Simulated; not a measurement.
# CdH2O2: one candidate structure, part 2 of 2

Aim: relax CdH2O2 from this start, structure listed in a database for this formula (P1, No. 1), and see where it ends.

DFT PBE, scalar-relativistic, plane waves, PAW.

### Step 4. Changed: symmetry.detect false, dispersion d3bjatm, accuracy high, ecutwfc left out

The input, input.yaml:

```yaml
crystal:
  lattice:
    - [3.4946637897, 0.0009616671, -0.0038282885]
    - [-0.1212320256, 5.7893824654, -0.0132124016]
    - [-1.6801937528, -2.8822442428, 5.1660781386]
  atoms:
    - { symbol: Cd, position: [0.1731140501, 0.150443688, 0.3139348489] }
    - { symbol: Cd, position: [0.8656028939, 0.8428836759, 0.6989253708] }
    - { symbol: H, position: [0.5267537283, 0.7206661546, 0.0065233579] }
    - { symbol: H, position: [0.3518084744, 0.3203908334, 0.0063346754] }
    - { symbol: H, position: [0.8813306636, 0.3739167909, 0.7237620096] }
    - { symbol: H, position: [0.164087692, 0.6566194841, 0.2890915344] }
    - { symbol: O, position: [0.5324701881, 0.8887141575, 0.0064421324] }
    - { symbol: O, position: [0.072998082, 0.3096484783, 0.006395445] }
    - { symbol: O, position: [0.8015157009, 0.3945305868, 0.5668808808] }
    - { symbol: O, position: [0.2411285267, 0.8340661504, 0.4459547449] }
  symmetry: { detect: false }
kpoints:
  mp_grid: { grid: [8, 6, 6] }
hamiltonian:
  xc: pbe
  dispersion: d3bjatm
scf:
  occupations: { method: gaussian, width: 0.02 }
output:
  forces: true
  eigenvalues: true
  stress: true
accuracy: high
```

Started as:

```
$ dft run input.yaml --threads 1 --pin off --max-ram 2560MiB --backend cpu --events-out ev --progress --plain --runs-dir out
```

Standard output:

```text
Warning: RAYON_NUM_THREADS=1 ignored (pool sized by the plan → 1); use --threads N
Engine: dft, aarch64-unknown-linux-gnu
Pseudopotentials: kind: paw
Pseudopotential: Cd, paw, valence charge 20, recommended cutoff 420 eV (normal), Cd.paw
Pseudopotential: H, paw, valence charge 1, recommended cutoff 420 eV (normal), H.paw
Pseudopotential: O, paw, valence charge 6, recommended cutoff 420 eV (normal), O.paw
Functional definition: PBE
  parameter kappa = 0.804
  parameter beta = 0.06672455060314922
  exchange = pbe_x(kappa = kappa, mu = beta*pi^2/3)
  correlation = pbe_c(beta = beta)
Crystal: 10 atoms, lattice volume = 104.349 Å³
Basis set: ecut = 420 eV, 2043 PW (Γ), exchange–correlation on 54×90×96 points (8 copies of the dense FFT grid, shifted against one another)
Bands: 44, of which v1, the nominal top of the filled ones, is band 34 counted from 1 (33 counted from 0)
Symmetry: 1 space group operations
k-points: 148 of 288 (time reversal used)
Non-local potential: Cd, projectors of the file, l = 0: 3, l = 1: 2, l = 2: 2, l = 3: 1
Non-local potential: H, projectors of the file, l = 0: 2, l = 1: 1
Non-local potential: O, projectors of the file, l = 0: 2, l = 1: 2, l = 2: 1
PAW form: soft (Blöchl's): semilocal exchange-correlation on the pseudo side does not see the compensation charge
PAW one-centre angular grid: Cd, 590 points (default); XC on 64 Gauss nodes
PAW one-centre angular grid: H, 110 points (default); XC on 64 Gauss nodes
PAW one-centre angular grid: O, 110 points (default); XC on 64 Gauss nodes
Initial density: superposition of atomic densities (neutral atoms: chi_scale 0, normalization atom), corrected by the library's trained network
Initial wavefunctions: pseudopotential atomic-orbital guess
Functional: x = pbe(κ = 0.804, μ = 0.2195149727645171), c = pbe(β = 0.06672455060314922)
SCF iter   1: F=—  HF=-18843.841064 eV  |F-HF|=—  |Δ(HF+E_count)|=         —  Δρ=2.55e-3  dr2=7.24e-3  ethr=1.77e-3  ⟨swp⟩=6.0  Hψ=24872  notcnv=0  defer=9
preconditioner: auto → Resta (q_TF=auto, 2.540 Å⁻¹)  ε∞=4.1  [insulator: Δε(μ)=1.708 eV  Ē_g=14.866 eV  σ=0.020 eV  W_gap=1.00  n_scr=34 (ndim 8)  ℏωp=26.2 eV  f_vac=0.120  D(μ)=0.00/eV (n_scr^D=0)  ε∞_Penn≈4.1]
SCF iter   2: F=—  HF=-18843.839389 eV  |F-HF|=—  |Δ(HF+E_count)|=   1.68e-3  Δρ=1.32e-3  dr2=1.00e-3  ethr=1.07e-5  ⟨swp⟩=2.0  Hψ=12308  notcnv=0  defer=716
SCF iter   3: F=—  HF=-18843.838839 eV  |F-HF|=—  |Δ(HF+E_count)|=   5.50e-4  Δρ=5.65e-4  dr2=3.51e-4  ethr=1.48e-6  ⟨swp⟩=2.0  Hψ=8021  notcnv=0  defer=420
automatic band count: iteration 3 solves 42 bands in place of 44: the levels show a gap, and the empty bands left out lie too high to hold charge; the band table lists the bands solved (type scf.n_extra_bands for more)
SCF iter   4: F=—  HF=-18843.838727 eV  |F-HF|=—  |Δ(HF+E_count)|=   1.13e-4  Δρ=2.79e-4  dr2=8.02e-5  ethr=5.17e-7  ⟨swp⟩=2.6  Hψ=8720  notcnv=0  defer=420
SCF iter   5: F=—  HF=-18843.838713 eV  |F-HF|=—  |Δ(HF+E_count)|=   1.43e-5  Δρ=9.56e-5  dr2=9.99e-6  ethr=1.18e-7  ⟨swp⟩=2.0  Hψ=9101  notcnv=0  defer=420
SCF iter   6: F=—  HF=-18843.838713 eV  |F-HF|=—  |Δ(HF+E_count)|=   8.55e-9  Δρ=3.23e-5  dr2=1.10e-6  ethr=1.47e-8  ⟨swp⟩=2.0  Hψ=9216  notcnv=0  defer=420
SCF iter   7: F=—  HF=-18843.838713 eV  |F-HF|=—  |Δ(HF+E_count)|=   2.12e-7  Δρ=9.60e-6  dr2=1.08e-7  ethr=1.61e-9  ⟨swp⟩=2.2  Hψ=9641  notcnv=0  defer=420
iter 8 met the thresholds in force, and the SCF goes on for the forces or the stress (scf.convergence.dr2_threshold)
SCF iter   8: F=-18843.838713 eV  HF=-18843.838713 eV  |F-HF|=8.70e-9  |Δ(HF+E_count)|=   4.10e-8  Δρ=3.88e-6  dr2=1.49e-8  ethr=1.47e-10  ⟨swp⟩=8.7  Hψ=25326  notcnv=0
SCF iter   9: F=—  HF=-18843.838713 eV  |F-HF|=—  |Δ(HF+E_count)|=   1.30e-8  Δρ=3.00e-6  dr2=7.46e-9  ethr=2.19e-11  ⟨swp⟩=2.1  Hψ=9658  notcnv=0
SCF iter  10: F=—  HF=-18843.838713 eV  |F-HF|=—  |Δ(HF+E_count)|=  8.08e-10  Δρ=5.39e-7  dr2=2.44e-10  ethr=1.10e-11  ⟨swp⟩=2.0  Hψ=9447  notcnv=0
SCF iter  11: F=-18843.838713 eV  HF=-18843.838713 eV  |F-HF|=6.18e-11  |Δ(HF+E_count)|=  3.49e-10  Δρ=1.94e-7  dr2=3.93e-11  ethr=1.00e-12  ⟨swp⟩=5.0  Hψ=21509  notcnv=0
SCF 1 converged in 11 iterations: F = -18843.838713 eV  dr2 = 3.93e-11
SCF converged after 11 iterations
Free energy (F): -18843.838713 eV
Harris-Foulkes:  -18843.838713 eV  (|F-HF|=6.18e-11)
Internal energy: -18843.838713 eV  (E = F + TS)
E sigma→0 (E₀):  -18843.838713 eV
Fermi energy:    6.242907 eV
--- Per-component energies (eV) ---
  E_band       = -1081.625218
  E_kinetic    = 1764.111414
  E_local      = -9361.370990  (includes V_loc(G=0)·N_el)
  E_nonlocal   = 271.272846
  E_hartree    = 4170.252514
  E_xc         = -681.427309
  E_vxc        = -861.983949  (∫ρ·V_xc dr)
  E_paw        = -8806.391793  (= ΣΔE_a)
  E_vpaw       = -1234.164582  (= ΣTr[D̂ρ^β])
  E_aug_tail   = 0.004943  (compensation charges beyond the density's cutoff)
  E_ewald      = -6199.138475
  E_disp       = -1.151863  (pairwise vdW)
  E_smearing   = -0.000000  (= −TS)
  E_closure    = -0.000000  (closes the sum)
  Σ components = -18843.838713   (vs F -18843.838713, Δ=0.00e0)
--- Forces (eV/Å), atoms counted from 1 ---
  atom   1  Cd    -0.00225375    -0.00270943     0.00856693
  atom   2  Cd    -0.00219367    -0.00279226    -0.00848486
  atom   3  H      0.00086715    -0.00462125    -0.00005616
  atom   4  H      0.00636676     0.00531742     0.00003188
  atom   5  H      0.00033436     0.00108085     0.00597876
  atom   6  H      0.00029228     0.00105169    -0.00590800
  atom   7  O     -0.00003263    -0.00659951     0.00002342
  atom   8  O     -0.00183569     0.00727662    -0.00004912
  atom   9  O     -0.00074246     0.00100655     0.00049802
  atom  10  O     -0.00080192     0.00098726    -0.00060086
  max |Σ_I F_I| component: 2.05e-6 eV/Å
--- Stress (GPa, compression-positive) ---
       -1.636613       0.005269      -0.002884
        0.005269      -1.698576      -0.003521
       -0.002884      -0.003521      -1.694794
  P = ⅓ Tr σ = -1.6767 GPa (-16.767 kbar)
--- Band table (eV; the first three rows and the last of 148) ---
  k-point 0: bands = ["-94.2942", "-94.2937", "-55.4101", "-55.4041", "-55.3989", "-55.3969", "-55.3695", "-55.3688", "-12.7994", "-12.2347", "-12.1934", "-11.9186", "-1.2715", "-1.2592", "-0.9114", "-0.7433", "-0.6050", "-0.5589", "-0.5369", "-0.3365", "-0.2033", "-0.1669", "0.1669", "0.7537", "1.0662", "1.5841", "1.9814", "4.1692", "4.2123", "4.3519", "4.4995", "4.8595", "5.0061", "5.3072", "7.0985", "11.4381", "11.6792", "12.3583", "14.6217", "14.6866", "14.9492", "16.1737"]
  k-point 1: bands = ["-94.2942", "-94.2937", "-55.4101", "-55.4040", "-55.3990", "-55.3969", "-55.3696", "-55.3688", "-12.7619", "-12.2557", "-12.2130", "-11.9226", "-1.3256", "-1.1825", "-0.9070", "-0.7463", "-0.6778", "-0.5509", "-0.4610", "-0.3154", "-0.2018", "-0.1798", "0.2130", "0.8013", "1.0253", "1.6307", "2.0422", "3.8682", "3.9820", "4.2407", "4.5523", "4.7188", "5.2126", "5.3204", "7.5516", "11.4357", "11.5976", "12.1578", "14.5733", "14.9887", "15.4419", "16.0785"]
  k-point 2: bands = ["-94.2942", "-94.2938", "-55.4100", "-55.4039", "-55.3993", "-55.3967", "-55.3697", "-55.3687", "-12.6639", "-12.2958", "-12.2860", "-11.9220", "-1.3570", "-1.1066", "-0.9005", "-0.7942", "-0.6503", "-0.5702", "-0.4137", "-0.2682", "-0.2367", "-0.1932", "0.3954", "0.8700", "0.9019", "1.7692", "2.2264", "3.2408", "3.7717", "3.9336", "4.3276", "4.9224", "5.3394", "5.3665", "8.5216", "10.6941", "11.6127", "12.3236", "14.7393", "15.4634", "15.8784", "16.2148"]
  k-point 147: bands = ["-94.2941", "-94.2936", "-55.4098", "-55.4039", "-55.3989", "-55.3965", "-55.3737", "-55.3727", "-12.3891", "-12.3482", "-12.2076", "-11.8510", "-1.3278", "-1.0320", "-0.9325", "-0.7953", "-0.7262", "-0.5581", "-0.4334", "-0.2596", "-0.2050", "-0.0275", "0.4724", "1.0474", "1.0657", "1.4292", "1.9867", "2.2450", "3.0647", "3.9059", "4.3785", "4.5596", "5.0648", "5.2179", "11.4541", "11.6495", "11.9986", "12.7174", "13.2986", "14.9002", "15.2353", "15.8977"]
```

Wall time 83 s (1 thread of Arm Neoverse V1, shared host); peak memory 0.68 GiB.

```tsv
run	ending	energy change	pressure (GPa)	gap (eV)	force (eV/Å)	cycles	time
step 3	converged	0	0.0	1.71	0.00	-	11 min
variant	converged	-115.2 meV/atom (offset of the dispersion model)	-1.7	1.71	0.01	11	83 s
```


### Step 5. Results

This closing draws on all 2 parts. Changes of volume or cell count from the first structure of part 1.

Formation energies count from the elements, computed with the same settings in runs not shown here.

| quantity | value |
| --- | --- |
| cell (conventional) | a = 6.701 Å, b = 10.315 Å, c = 3.495 Å, α = 90.00°, β = 120.24°, γ = 90.00° |
| space group | Cm (No. 8) |
| volume | 10.43 Å³/atom |
| gap on the mesh | 1.71 eV |
| formation energy from the elements | -1.042 eV/atom |

In words: The structure ended in another space group than at the start: P1 to Cm. With -1.04 eV/atom it lies under the elements, which doesn't yet make it stable against other compounds of them.

These are semilocal Kohn-Sham gaps, which aren't the measured quantity. Such gaps usually fall short of the measured ones.
